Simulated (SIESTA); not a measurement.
**RuRh under changes of volume**

One of the cells (13.937 Å³/atom); the others are scaled copies at fixed shape and fractional positions:

```
Rh Ru
1.0
     2.72736    0.00000    0.00000
    -1.36368    2.36196    0.00000
     0.00000    0.00000    4.32683
Rh Ru
1 1
Direct
  0.66667 0.33333 0.00000
  0.00000 0.00000 0.50000
```

The cell comes from a database or a generator and needn't be the stable form of this composition.

| Quantity | Value |
| --- | --- |
| Program | SIESTA 5.4.2 |
| Functional | PBEsol |
| Potentials or basis | PseudoDojo 0.4 standard (PBEsol files) |
| Basis | DZP (energy shift 0.003 Ry; two zetas on semicore shells) |
| Grid cutoff | 800 Ry |
| Energy shift | 0.003 Ry |
| k mesh | 11 × 11 × 6 |
| Occupations | fermi-dirac, width 0.05 eV |
| Spin | no spin polarisation |

```csv
volume (Å³/atom),energy over the lowest point (meV/atom),pressure (GPa)
12.843,40.58,20.0
13.117,13.73,11.9
13.390,0.00,4.5
13.937,7.15,-7.9
14.210,?,?
14.483,50.94,-17.3
```

Problem. What does the run at 14.210 Å³/atom give?

Solution. Energy over the lowest point 25.00 meV/atom; pressure -12.8 GPa.

Worked out: A Birch-Murnaghan fit of order 3 (a polynomial in V^(-2/3)) to the other rows has its minimum at 13.57 Å³/atom with B0 = V·E''(V) = 316 GPa and B' = 5.2 at fixed shape and positions, which overstates the stiffness. It gives 24.99 meV/atom at 14.210 Å³/atom, against the run's 25.00, and -dE/dV = -13.0 GPa, against -12.8.

Energies are extrapolated to zero smearing.

Caveats: the basis of atomic orbitals isn't converged, which shifts pressures, moduli and gaps.

Time and hardware: 6 timed runs behind this (PBEsol single point; inputs of 2 atoms) took 65 to 74 s of wall time each (median 69 s), on one thread of Arm Neoverse V2. Launch command of the longest: `siesta < RuRh.fdf > RuRh.out 2>&1`. The hosts were shared with other jobs, which can slow a run.
